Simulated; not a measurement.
# Ga: stress in a strained cell

Ga is deformed so: equal xx and yy strain of -2 %. What stress and forces result, by LAPW, PAW and all-electron datasets made for the crystal?

Computed with an electronic-structure code (DFT PBE, scalar-relativistic, unless a step's input says otherwise).

### 1 The system as given

It takes space group Cmcm (No. 63, orthorhombic). Conventional cell: a = 2.900 Å, b = 8.130 Å, c = 3.170 Å, α = 90.00°, β = 90.00°, γ = 90.00°. Around Ga (site symmetry m2m) lie 8 Ga at 2.68 to 2.90 Å.

As a file:

```
Ga
1.0
     1.45000   -4.06500    0.00000
     1.45000    4.06500    0.00000
     0.00000    0.00000    3.17000
Ga
2
Cartesian
  1.4500 -2.9837 0.7925
  1.4500 2.9837 2.3775
```

Atoms are numbered in the order of the input: Ga1, Ga2.

### 2 The deformed structure

Space group Cmcm before, Cmcm after.

### 3 Full-potential LAPW

Input file input.yaml:

```yaml
crystal:
  lattice:
    - [1.421, -3.9837, 0.0]
    - [1.421, 3.9837, 0.0]
    - [0.0, 0.0, 3.17]
  atoms:
    - { symbol: Ga, position: [0.867, 0.133, 0.25] }
    - { symbol: Ga, position: [0.133, 0.867, 0.75] }
kpoints:
  mp_grid: { grid: [12, 12, 10] }
  band_path:
    path:
      - [0.0, 0.0, 0.0]
      - [-0.5, 0.5, 0.0]
      - [-0.2818093587, 0.7181906413, 0.0]
      - [0.2818093587, 0.2818093587, 0.0]
      - [0.0, 0.0, 0.0]
      - [0.0, 0.0, 0.5]
      - [0.2818093587, 0.2818093587, 0.5]
      - [-0.2818093587, 0.7181906413, 0.5]
      - [-0.5, 0.5, 0.5]
    npoints: 5
scf:
  occupations: { method: fermi_dirac, width: 0.08 }
hamiltonian:
  xc: pbe
  pseudopotentials: { kind: all_electron, lapw: { basis_error: 0.001 } }
output:
  forces: true
  stress: true
  eigenvalues: true
```

Started as:

```bash
dft run input.yaml --threads 1 --pin off --max-ram 3072MiB --backend cpu --events-out ev --progress --plain --runs-dir out
```

Log, shortened:

```text
LAPW: plane waves up to 8.355 Å⁻¹, error target 1.0e-3 eV per atom; small_component_spin mean_spin; Ga in spheres of 1.323 Å, 21 of its electrons in bands, Dirac shells []
[...]
Pseudopotentials: kind: all_electron
Pseudopotential: Ga, LAPW, valence charge 21, Koelling and Harmon's equation, gaussian nucleus
Functional definition: PBE
[...]
Crystal: 2 atoms, lattice volume = 35.890 Å³
Basis set: ecut = 265.940585620694 eV, 349 PW (Γ), FFT grids on a1+a2, a2, a3, exchange–correlation at level 2
Bands: 26, of which v1, the nominal top of the filled ones, is band 21 counted from 1 (20 counted from 0)
Symmetry: 8 space group operations
Space group: Cmcm (ITA 63), of the structure as read, at distance tolerance 3.3e-5 Å
k-points: 258 of 1440
[...]
SCF iter   1: F=—  HF=-105799.688336 eV  |F-HF|=—  |Δ(HF+E_count)|=         —  Δρ=1.34e-2  dr2=4.04e-2  ethr=9.58e-5  ⟨swp⟩=3.0  Hψ=44865  notcnv=0
[...]
SCF iter   8: F=-105799.616746 eV  HF=-105799.616746 eV  |F-HF|=7.13e-10  |Δ(HF+E_count)|=   1.24e-8  Δρ=7.32e-6  dr2=1.88e-8  ethr=8.54e-10  ⟨swp⟩=2.4  Hψ=19053  notcnv=0
[...]
NSCF: frozen V_eff on 41 k-points
SCF converged after 8 iterations
Free energy (F): -105799.616746 eV
[...]
E sigma→0 (E₀):  -105799.608175 eV
Entropy (-TS):   -0.017141 eV (-8.571 meV/atom)
Fermi energy:    12.617733 eV
[...]
--- Forces (eV/Å), atoms counted from 1 ---
  atom   1  Ga     0.00000000     0.20943977     0.00000000
  atom   2  Ga     0.00000000    -0.20943977     0.00000000
[...]
--- Stress (GPa, compression-positive) ---
        1.515925       0.000000       0.000000
        0.000000       5.106855       0.000000
        0.000000       0.000000       5.268733
  P = ⅓ Tr σ = 3.9638 GPa (39.638 kbar)
--- Band table (eV; the first three rows and the last of 258) ---
  k-point 0: bands = ["-131.2811", "-131.2800", "-82.0243", "-82.0188", "-82.0114", "-82.0105", "-82.0041", "-81.9942", "-2.6621", "-2.6431", "-2.5627", "-2.5548", "-2.3271", "-2.3134", "-2.2786", "-2.2637", "-2.2532", "-2.0873", "1.0245", "10.2925", "11.2150", "15.1524", "18.9085", [...]
[...]
```

Run time: 36 s. Hardware: 1 thread of Intel Xeon Platinum 8488C (Sapphire Rapids), shared host; peak memory 0.67 GiB.

In short: pressure 3.96 GPa; no gap; largest force 0.209 eV/Å.

### 4 PAW on the default files

Input file input.yaml:

```yaml
crystal:
  lattice:
    - [1.421, -3.9837, 0.0]
    - [1.421, 3.9837, 0.0]
    - [0.0, 0.0, 3.17]
  atoms:
    - { symbol: Ga, position: [0.867, 0.133, 0.25] }
    - { symbol: Ga, position: [0.133, 0.867, 0.75] }
kpoints:
  mp_grid: { grid: [12, 12, 10] }
scf:
  occupations: { method: fermi_dirac, width: 0.08 }
hamiltonian:
  xc: pbe
  pseudopotentials: { kind: paw }
output:
  forces: true
  stress: true
  eigenvalues: true
  efg: { contact_densities: true }
```

Started as:

```bash
dft run input.yaml --threads 1 --pin off --max-ram 3072MiB --backend cpu --events-out ev --progress --plain --runs-dir out
```

Log, shortened:

```text
[...]
Pseudopotentials: kind: paw
Pseudopotential: Ga, paw, valence charge 13, recommended cutoff 420 eV (normal)
[... 1 set-up line as earlier in the session ...]
[...]
Crystal: 2 atoms, lattice volume = 35.890 Å³
Basis set: ecut = 420 eV, 707 PW (Γ), exchange–correlation on 60×60×48 points (8 copies of the dense FFT grid, shifted against one another)
Bands: 17, of which v1, the nominal top of the filled ones, is band 13 counted from 1 (12 counted from 0)
[... 2 set-up lines as earlier in the session ...]
k-points: 258 of 1440
[...]
SCF iter   1: F=—  HF=-7565.964366 eV  |F-HF|=—  |Δ(HF+E_count)|=         —  Δρ=1.07e-3  dr2=3.84e-4  ethr=1.77e-3  ⟨swp⟩=5.2  Hψ=19653  notcnv=0
[...]
  atom   1  Ga     0.00000000     0.20983756     0.00000000
  atom   2  Ga     0.00000000    -0.20983756     0.00000000
[...]
--- Stress (GPa, compression-positive) ---
        1.489818       0.000000       0.000000
        0.000000       5.083279       0.000000
        0.000000       0.000000       5.237589
  P = ⅓ Tr σ = 3.9369 GPa (39.369 kbar)
--- PAW observables at the nuclei: V_zz in 10²¹ V/m², potentials from the cell's mean, atoms counted from 1 ---
  atom   1  Ga V_zz =    -2.863423   η = 0.3774   by run symmetry: allowed
            electrostatic potential = -4133.757182 V   contact ρ = 187438.640338 e/Å³
  atom   2  Ga V_zz =    -2.863423   η = 0.3774   by run symmetry: allowed
            electrostatic potential = -4133.757182 V   contact ρ = 187438.640338 e/Å³
--- Band table (eV; the first three rows and the last of 258) ---
  k-point 0: bands = ["-4.8251", "-4.8060", "-4.7255", "-4.7171", "-4.4894", "-4.4764", "-4.4408", "-4.4267", "-4.4158", "-4.2503", "-1.1364", "8.1315", "9.0522", "12.9900", "16.7477", "18.7526", "19.7009"]
[...]
```

It took 5.9 s on 1 thread of Intel Xeon Platinum 8488C (Sapphire Rapids), shared host; peak memory 0.49 GiB.

Result: pressure 3.94 GPa; no gap; largest force 0.210 eV/Å; Vzz Ga1 -2.86 (η = 0.38) (10²¹ V/m²).

### 5 Datasets made for this crystal

input.yaml, as its differences from that of step 4:

```diff
@@ -14,3 +14,3 @@
   xc: pbe
-  pseudopotentials: { kind: paw }
+  pseudopotentials: { kind: all_electron, datasets: crystal }
 output:
```

Started as:

```bash
dft run input.yaml --threads 1 --pin off --max-ram 3072MiB --backend cpu --events-out ev --progress --plain --runs-dir out
```

Log:

```text
hamiltonian.pseudopotentials.datasets: crystal makes datasets for this crystal and solves the spheres of its atoms anew in each pass: cutoff 260.0 eV, the density's 1040.0 eV; for an error of 0.50 meV an atom under PBE, 1.0 meV for the cell; an energy difference from a run of another recipe may be off by several times the error for the cell, under r2SCAN by more, where some 0.1 meV an atom stays at smaller errors; Ga in spheres of 1.323 Å, 13 of its electrons in bands
Engine: dft
[... 1 set-up line as earlier in the session ...]
Pseudopotential: Ga, paw, valence charge 13, recommended cutoff 260 eV (normal), Koelling and Harmon's equation, gaussian nucleus
[... 1 set-up line as earlier in the session ...]
  parameter kappa = 0.804
  parameter beta = 0.06672455060314922
  exchange = pbe_x(kappa = kappa, mu = beta*pi^2/3)
  correlation = pbe_c(beta = beta)
Crystal: 2 atoms, lattice volume = 35.890 Å³
Basis set: ecut = 260 eV, 341 PW (Γ), exchange–correlation on 48×48×36 points (8 copies of the dense FFT grid, shifted against one another)
Bands: 17, of which v1, the nominal top of the filled ones, is band 13 counted from 1 (12 counted from 0)
[... 2 set-up lines as earlier in the session ...]
k-points: 258 of 1440
Non-local potential: Ga, projectors of the file, l = 0: 1, l = 1: 1, l = 2: 2
PAW form: soft (Blöchl's): semilocal exchange-correlation on the pseudo side does not see the compensation charge
PAW one-centre angular grid: Ga, 590 points (default); XC on its mesh's 1905 points in the sphere
Initial density: superposition of atomic densities (neutral atoms: chi_scale 0, normalization atom)
Initial wavefunctions: pseudopotential atomic-orbital guess
Functional: x = pbe(κ = 0.804, μ = 0.2195149727645171), c = pbe(β = 0.06672455060314922)
iter 1 solved again at ethr=6.36e-4 eV; its pass at ethr=1.00e-1 eV (dr2=1.65e-1 eV) is discarded
SCF iter   1: F=—  HF=-105799.619535 eV  |F-HF|=—  |Δ(HF+E_count)|=         —  Δρ=2.13e-2  dr2=1.59e-1  ethr=6.36e-4  ⟨swp⟩=3.7  Hψ=22512  notcnv=0
preconditioner: auto → Kerker (q_TF=auto, 2.586 Å⁻¹)  [metal: Δε(μ)=0.019 eV  Ē_g=16.857 eV  σ=0.080 eV  W_gap=0.06  n_scr=12 (ndim 8)  ℏωp=31.6 eV  f_vac=0.000  D(μ)=0.81/eV (n_scr^D=4)]
SCF iter   2: F=—  HF=-105799.616724 eV  |F-HF|=—  |Δ(HF+E_count)|=   2.81e-3  Δρ=1.40e-2  dr2=6.87e-2  ethr=6.12e-4  ⟨swp⟩=2.0  Hψ=7867  notcnv=0  defer=1
SCF iter   3: F=—  HF=-105799.619724 eV  |F-HF|=—  |Δ(HF+E_count)|=   3.00e-3  Δρ=4.77e-3  dr2=8.35e-3  ethr=2.64e-4  ⟨swp⟩=2.0  Hψ=10155  notcnv=0  defer=5
SCF iter   4: F=—  HF=-105799.616624 eV  |F-HF|=—  |Δ(HF+E_count)|=   3.10e-3  Δρ=2.29e-3  dr2=1.92e-3  ethr=3.21e-5  ⟨swp⟩=3.0  Hψ=9359  notcnv=0  defer=1
iter 5 solved again at ethr=4.98e-7 eV; its pass at ethr=7.37e-6 eV (dr2=1.29e-4 eV) is discarded
SCF iter   5: F=—  HF=-105799.617209 eV  |F-HF|=—  |Δ(HF+E_count)|=   5.86e-4  Δρ=5.85e-4  dr2=1.28e-4  ethr=4.98e-7  ⟨swp⟩=2.0  Hψ=17267  notcnv=0
SCF iter   6: F=—  HF=-105799.617203 eV  |F-HF|=—  |Δ(HF+E_count)|=   6.06e-6  Δρ=2.03e-4  dr2=1.67e-5  ethr=4.90e-7  ⟨swp⟩=2.1  Hψ=7856  notcnv=0
SCF iter   7: F=—  HF=-105799.617201 eV  |F-HF|=—  |Δ(HF+E_count)|=   2.41e-6  Δρ=3.79e-5  dr2=5.83e-7  ethr=6.43e-8  ⟨swp⟩=3.0  Hψ=10430  notcnv=0
SCF iter   8: F=-105799.617201 eV  HF=-105799.617201 eV  |F-HF|=1.34e-8  |Δ(HF+E_count)|=   1.13e-7  Δρ=8.20e-6  dr2=3.33e-8  ethr=2.24e-9  ⟨swp⟩=2.5  Hψ=8002  notcnv=0
37 of the run's printed levels, from 16.82 eV on, may lie off, as they stand: their residual norms reach 0.016 eV (residual_norms_ev in the JSON report holds each one's)
SCF 1 converged in 8 iterations: F = -105799.617202 eV  dr2 = 3.33e-8
  Residual-converged pass: ⟨swp⟩=3.5  Hψ=11201  notcnv=0  max |occ|·‖R‖ = 5.3e-6 eV (tolerance 5.3e-6 eV)  dr2=3.26e-8  dr2_onsite=2.21e-8  max |Δocc| = 1.1e-8
SCF converged after 8 iterations
Free energy (F): -105799.617202 eV
Harris-Foulkes:  -105799.617202 eV  (|F-HF|=1.34e-8)
Internal energy: -105799.600060 eV  (E = F + TS)
E sigma→0 (E₀):  -105799.608631 eV
Entropy (-TS):   -0.017142 eV (-8.571 meV/atom)
Past the cutoff: the bands carry plane waves up to 1.75 times it, of which those up to 1.5 times it add -0.000245 eV an atom, each by itself; the spheres take 0.000378 eV an atom off the energy for waves past 1.75 times it
By the cutoff:   a pressure is off by up to 0.008 GPa (1.2 times the spheres' own share and the shells' term, over an atom's volume, and 0.004 GPa: a bound that held against runs at twice the plane waves)
Past the cutoffs: a stress includes 0.0017 GPa for waves and charges beyond them, in addition to the slope of what the spheres take
In the spheres:  the bands' charges fall short by 3.3e-7 e at most (sound up to 1e-3)
Fermi energy:    12.617804 eV
--- Per-component energies (eV) ---
  The terms above E_closure are by the made datasets' own strengths, without shells solved beside the bands.
--- Forces (eV/Å), atoms counted from 1 ---
  atom   1  Ga     0.00000000     0.20946907     0.00000000
  atom   2  Ga     0.00000000    -0.20946907     0.00000000
  max |Σ_I F_I| component: 0.00e0 eV/Å
--- Stress (GPa, compression-positive) ---
        1.513883       0.000000       0.000000
        0.000000       5.107666       0.000000
        0.000000       0.000000       5.268298
  P = ⅓ Tr σ = 3.9633 GPa (39.633 kbar)
--- PAW observables at the nuclei: V_zz in 10²¹ V/m², potentials from the cell's mean, atoms counted from 1 ---
  atom   1  Ga V_zz =    -2.887352   η = 0.3732   by run symmetry: allowed
            electrostatic potential = -4133.736892 V   contact ρ = 187508.348001 e/Å³
  atom   2  Ga V_zz =    -2.887352   η = 0.3732   by run symmetry: allowed
            electrostatic potential = -4133.736892 V   contact ρ = 187508.348001 e/Å³
--- Band table (eV; the first three rows and the last of 258) ---
  k-point 0: bands = ["-2.6616", "-2.6430", "-2.5624", "-2.5549", "-2.3273", "-2.3127", "-2.2787", "-2.2630", "-2.2531", "-2.0872", "1.0246", "10.2924", "11.2150", "15.1525", "18.9086", "20.9185", "21.8665"]
  k-point 1: bands = ["-2.6527", "-2.6415", "-2.5617", "-2.5366", "-2.3474", "-2.3423", "-2.2540", "-2.2522", "-2.2460", "-2.1050", "1.1768", "10.4723", "11.1465", "13.8638", "20.6591", "21.0605", "21.9959"]
  k-point 2: bands = ["-2.6649", "-2.5877", "-2.5632", "-2.4964", "-2.3824", "-2.3822", "-2.2607", "-2.2201", "-2.2191", "-2.1514", "1.6362", "10.2818", "11.0051", "12.7980", "20.4798", "20.6080", "21.4752"]
  k-point 257: bands = ["-2.5857", "-2.5857", "-2.5121", "-2.5121", "-2.3508", "-2.3508", "-2.2711", "-2.2711", "-2.2456", "-2.2456", "6.8272", "6.8272", "8.1147", "8.1147", "22.6187", "22.6187", "24.5819"]
  guard bands above this table: 0 of the run's 17 bands, where the rule asks 2: the bands that hold charge and the lowest empty level above them stay in the table. A level can be missing at the table's top as with no guard band: raise scf.n_extra_bands
```

Wall time 35 s (1 thread of Intel Xeon Platinum 8488C (Sapphire Rapids), shared host); peak memory 0.65 GiB.

Result: pressure 3.96 GPa; largest force 0.209 eV/Å; Vzz Ga1 -2.89 (η = 0.37) (10²¹ V/m²).

### 6 Side by side

Stress (GPa, compression positive):

```
          method    xx    yy    zz    yz    xz    xy
            LAPW  1.52  5.11  5.27  0.00  0.00  0.00
             PAW  1.49  5.08  5.24  0.00  0.00  0.00
crystal datasets  1.51  5.11  5.27  0.00  0.00  0.00
```

Forces (eV/Å):

```
atom  LAPW x  LAPW y  LAPW z  PAW x   PAW y  PAW z  crystal datasets x  crystal datasets y  crystal datasets z
 Ga1   0.000   0.209   0.000  0.000   0.210  0.000               0.000               0.209               0.000
 Ga2   0.000  -0.209   0.000  0.000  -0.210  0.000               0.000              -0.209               0.000
```

| method | pressure (GPa) | largest force (eV/Å) | Vzz Ga1 (10²¹ V/m²) | SCF cycles, all passes |
| --- | --- | --- | --- | --- |
| LAPW | 3.96 | 0.209 | – | 8 |
| PAW | 3.94 | 0.210 | -2.86 | 7 |
| crystal datasets | 3.96 | 0.209 | -2.89 | 8 |

### 7 Outcome

| quantity | value |
| --- | --- |
| pressure | LAPW 3.96, PAW 3.94, crystal datasets 3.96 GPa |
| largest shear or deviatoric stress (LAPW) | 2.45 GPa |

The largest part of the stress beyond the pressure is 2.45 GPa in size, in the xx component; the atoms are carried along and not relaxed. No run of the undeformed cell stands beside it, so the pressure holds what the given cell had before the change. PAW: stress within 0.03 GPa of LAPW, forces within 1 meV/Å. Crystal datasets: stress within 0.01 GPa of LAPW, forces within 1 meV/Å.
